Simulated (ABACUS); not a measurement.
# B2W under changes of volume

One of the cells (8.030 Å³/atom); the others are scaled copies at fixed shape and fractional positions:

```
W B
1.0
     3.02000    0.00000    0.00000
    -1.51000    2.61540    0.00000
     0.00000    0.00000    3.05000
W B
1 2
Direct
  0.00000 0.00000 0.00000
  0.66667 0.33333 0.50000
  0.33333 0.66667 0.50000
```

```yaml
Program: ABACUS 3.10.1
Functional: PBE
Potentials_or_basis: PseudoDojo NC SR 0.4.1 PBE standard
Cutoff: 1361 eV
Density_cutoff: 5442 eV
Basis: DZP LCAO (the cutoffs set its grid)
k_mesh: 10 × 10 × 9
Occupations: fermi-dirac, width 0.05 eV
Spin: no spin polarisation
```

| volume (Å³/atom) | energy over the lowest point (meV/atom) | pressure (GPa) |
| --- | --- | --- |
| 7.548 | 249.91 | 73.7 |
| 7.709 | 182.34 | 61.4 |
| 7.870 | ? | ? |
| 8.030 | 81.16 | 40.2 |
| 8.191 | 45.55 | 31.0 |
| 8.351 | 18.76 | 22.6 |
| 8.512 | 0.00 | 15.0 |

Problem. What does the run at 7.870 Å³/atom give?

Solution. Energy over the lowest point 126.44 meV/atom; pressure 50.3 GPa.

Worked out: A Birch-Murnaghan fit of order 3 (a polynomial in V^(-2/3)) to the other rows has no minimum within the range. It gives 126.33 meV/atom at 7.870 Å³/atom, against the run's 126.44, and -dE/dV = 50.3 GPa, against 50.3.

Energies are extrapolated to zero smearing.

Caveats: the atomic orbitals were generated for these runs and aren't a published set; the basis of atomic orbitals isn't converged, which shifts pressures, moduli and gaps.

Timing: 7 timed runs behind this (PBE equation of state; inputs of 3 atoms) took 7.9 to 9.9 s of wall time each (median 9.2 s), on 4 MPI ranks of AMD EPYC 7B13 (Zen 3). Launch command: `OMP_NUM_THREADS=1 mpirun -np 4 abacus > log`. The hosts were shared, so the times are rough.
